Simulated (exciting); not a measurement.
# CoIr (R-3m) in exciting: single point with LDA

Aim: the single point of CoIr with LDA.

All numbers are computed with exciting sodium; they aren't measurements. Logs are shortened: lines on timing, memory, paths and dates and some standing lists are left out, and cuts for length are marked.

### 1 Starting point

It takes space group R-3m (No. 166, trigonal). Conventional cell: a = 2.648 Å, b = 2.648 Å, c = 12.494 Å, α = 90.00°, β = 90.00°, γ = 120.00°. Around Ir (site symmetry -3m) lie 6 Co at 2.58 Å and 6 Ir at 2.65 Å. Co (site symmetry -3m) has 6 Ir at 2.58 Å and 6 Co at 2.65 Å as nearest neighbours.

The cell comes from a database or a generator and needn't be the stable form of this composition.

### 2 Single point, LDA, collinear spin, antiferromagnetic start

Contents of input.xml:

```xml
<input>
  <title>CoIr</title>
  <structure speciespath="./" tshift="false" cartesian="true">
    <crystal scale="1">
      <basevect>0.000000000000 2.502397922504 8.001794121811</basevect>
      <basevect>-4.263046346517 0.000000000000 7.219220205611</basevect>
      <basevect>0.000000000000 -2.502397922504 8.001794121811</basevect>
    </crystal>
    <species speciesfile="Ir.xml" rmt="2.3">
      <atom coord="-2.131523173258 0.000000000000 11.611404224617" bfcmt="0 0 -8"/>
    </species>
    <species speciesfile="Co.xml" rmt="2">
      <atom coord="0.000000000000 0.000000000000 0.000000000000" bfcmt="0 0 8"/>
    </species>
  </structure>
  <groundstate do="fromscratch" ngridk="8 8 8" rgkmax="9" gmaxvr="14" lmaxapw="10" lmaxmat="10" lmaxvr="8" xctype="LDA_PW" stype="Methfessel-Paxton 1" swidth="0.00183747" nempty="28" ValenceRelativity="zora" epsengy="1e-05" epspot="1e-05" maxscl="90" tforce="true" outputlevel="high">
    <spin reducebf="0.5"/>
  </groundstate>
  <properties>
    <chargedensityplot>
      <plot3d>
        <box grid="23 23 23">
          <origin coord="0 0 0"/>
          <point coord="1 0 0"/>
          <point coord="0 1 0"/>
          <point coord="0 0 1"/>
        </box>
      </plot3d>
    </chargedensityplot>
    <elfplot>
      <plot3d>
        <box grid="23 23 23">
          <origin coord="0 0 0"/>
          <point coord="1 0 0"/>
          <point coord="0 1 0"/>
          <point coord="0 0 1"/>
        </box>
      </plot3d>
    </elfplot>
    <exccplot>
      <plot3d>
        <box grid="23 23 23">
          <origin coord="0 0 0"/>
          <point coord="1 0 0"/>
          <point coord="0 1 0"/>
          <point coord="0 0 1"/>
        </box>
      </plot3d>
    </exccplot>
  </properties>
</input>
```

Potentials or basis: all-electron LAPW+lo, shipped species files, valence relativity zora.

Run with:

```sh
$ OMP_NUM_THREADS=1 exciting_smp
```

INFO.OUT:

```text
================================================================================
EXCITING SODIUM started
[... 10 lines left out ...]

 Lattice vectors (cartesian) :
      0.0000000000      2.5023979225      8.0017941218
     -4.2630463465      0.0000000000      7.2192202056
      0.0000000000     -2.5023979225      8.0017941218

 Reciprocal lattice vectors (cartesian) :
      0.6648638719      1.2554328891      0.3926110327
     -1.4738721554      0.0000000000      0.0000000000
      0.6648638719     -1.2554328891      0.3926110327

 Unit cell volume                           :     170.7236919398
 Brillouin zone volume                      :       1.4529337471

 Species :    1 (Ir)
     parameters loaded from                 :    Ir.xml
     name                                   :    iridium
     nuclear charge                         :     -77.00000000
     electronic charge                      :      77.00000000
     atomic mass                            :  350390.15590000
     muffin-tin radius                      :       2.30000000
     # of radial points in muffin-tin       :     450

     atomic positions (cartesian) :
       1 :  -2.13152317 -0.00000000 11.61140422

     magnetic fields (cartesian) :
       1 :   0.00000000  0.00000000 -8.00000000

 Species :    2 (Co)
     parameters loaded from                 :    Co.xml
     name                                   :    cobalt
     nuclear charge                         :     -27.00000000
     electronic charge                      :      27.00000000
     atomic mass                            :  107428.65170000
     muffin-tin radius                      :       2.00000000
     # of radial points in muffin-tin       :     350

     atomic positions (cartesian) :
       1 :   0.00000000  0.00000000  0.00000000

     magnetic fields (cartesian) :
       1 :   0.00000000  0.00000000  8.00000000

 Total number of atoms per unit cell        :       2

 Spin treatment                             :    spin-polarised
 Global magnetic field (cartesian) :        0.00000000   0.00000000   0.00000000
 collinear magnetisation in z-direction

[... 51 lines left out ...]
 Output level for this task is set to high

++++++++++++++++++++++++++++++++++++++++++++++++++++++++++++++++++++++++++++++++
[... 5 lines left out ...]
+ SCF iteration number :    1                                                  +
++++++++++++++++++++++++++++++++++++++++++++++++++++++++++++++++++++++++++++++++
 Total energy                               :    -19209.10140059
 _______________________________________________________________
 Fermi energy                               :         0.48951326
 Kinetic energy                             :     21771.80460720
 Coulomb energy                             :    -40584.55971473
 Exchange energy                            :      -385.96542923
 Correlation energy                         :       -10.38086383
 No external B-field energy in total energy
 Sum of eigenvalues                         :    -11738.88567566
 Effective potential energy                 :    -33510.69028286
 Coulomb potential energy                   :    -32984.74308466
 xc potential energy                        :      -525.92156959
 xc effective B-field energy                :        -0.00435513
[... 1174 lines left out ...]
 RMS change in effective potential (target) :  0.339147E-07  ( 0.100000E-04)
 Absolute change in total energy   (target) :  0.600602E-05  ( 0.100000E-04)
 Charge distance                   (target) :  0.613202E-08  ( 0.100000E-04)
 Abs. change in max-nonIBS-force   (target) :   0.00000      ( 0.500000E-04)

++++++++++++++++++++++++++++++++++++++++++++++++++++++++++++++++++++++++++++++++
| Convergency criteria checked for the last 2 iterations                       +
| Convergence targets achieved. Performing final SCF iteration                 +
++++++++++++++++++++++++++++++++++++++++++++++++++++++++++++++++++++++++++++++++
 Total energy                               :    -19239.26781381
 _______________________________________________________________
 Fermi energy                               :         0.47570063
 Kinetic energy                             :     21747.80391198
 Coulomb energy                             :    -40590.69245051
 Exchange energy                            :      -385.99989181
 Correlation energy                         :       -10.37938347
 No external B-field energy in total energy
 Sum of eigenvalues                         :    -11745.41322731
 Effective potential energy                 :    -33493.21713929
 Coulomb potential energy                   :    -32967.23302358
 xc potential energy                        :      -525.95704511
 xc effective B-field energy                :        -0.02707060
 External B-field energy                    :         0.00000000
 Non-physical muffin-tin B-field energy     :        -0.00000000
 Hartree energy                             :      6054.13220579
[... 18 lines left out ...]
 Moments :
     interstitial                           :         0.01960298
     moment in muffin-tin spheres :
                  atom     1    Ir          :        -0.11247386
                  atom     2    Co          :        -1.15645443
     total moment in muffin-tins            :        -1.26892829
     total moment                           :        -1.24932532

++++++++++++++++++++++++++++++++++++++++++++++++++++++++++++++++++++++++++++++++
+ Self-consistent loop stopped                                                 +
++++++++++++++++++++++++++++++++++++++++++++++++++++++++++++++++++++++++++++++++
 STATE.OUT is written

--------------------------------------------------------------------------------
- Writing atomic positions and forces                                          -
--------------------------------------------------------------------------------

 Atomic positions (cartesian) :
 atom     1  Ir  :    -2.13152317   -0.00000000   11.61140422
 atom     2  Co  :     0.00000000    0.00000000    0.00000000

 Total atomic forces including IBS (cartesian) :
 atom     1  Ir  :     0.00000000    0.00000000    0.00000000
 atom     2  Co  :    -0.00000000   -0.00000000    0.00000000

 Atomic force components including IBS (cartesian) :
 atom     1  Ir  :     0.00000000    0.00000000    0.00000000   HF force
                 :     0.00000000   -0.00000000   -0.00000000   core correction
                 :     0.00000000    0.00000000    0.00000000   IBS correction
 atom     2  Co  :    -0.00000000   -0.00000000   -0.00000000   HF force
                 :    -0.00000000    0.00000000    0.00000000   core correction
                 :    -0.00000000   -0.00000000   -0.00000000   IBS correction

********************************************************************************
* Groundstate module stopped                                                   *
********************************************************************************

================================================================================
| EXCITING SODIUM stopped                                                      =
================================================================================
```

stdout:

```text
Info(rhoplot):
 3D spin-dependent density plot written to RHO3D.xml

Info(potplot):
 3D Coulomb potential plot written to VCL3D.xml
 3D exchange-correlation potential plot written to VXC3D.xml

Info(elfplot): 3D ELF plot written to ELF3D.xml
```

WARNINGS.OUT:

```text
Inversion symmetry is present. Consider using input%groundstate%solver%type = "inversionsymmetry"
```

It took 8.7 min on 1 thread of AMD EPYC 7R43 (Zen 3), shared host; peak memory 0.15 GiB.

What came out:

- Free energy: -523527.1475 eV
- Band gap on the k mesh: none (metal or under the smearing width)
- Net moment: -1.25 μB per cell
- Site moments: Ir -0.11; Co -1.16 μB
- All electrons inside the program's atomic spheres: Ir 74.75; Co 25.23 (radii Ir 2.3, Co 2.0 bohr)

Caveat: this treatment of relativity tilts energy against volume in heavier elements, by up to 2 % in the volume. The run has no spin-orbit coupling, so splittings on Ir are missing.
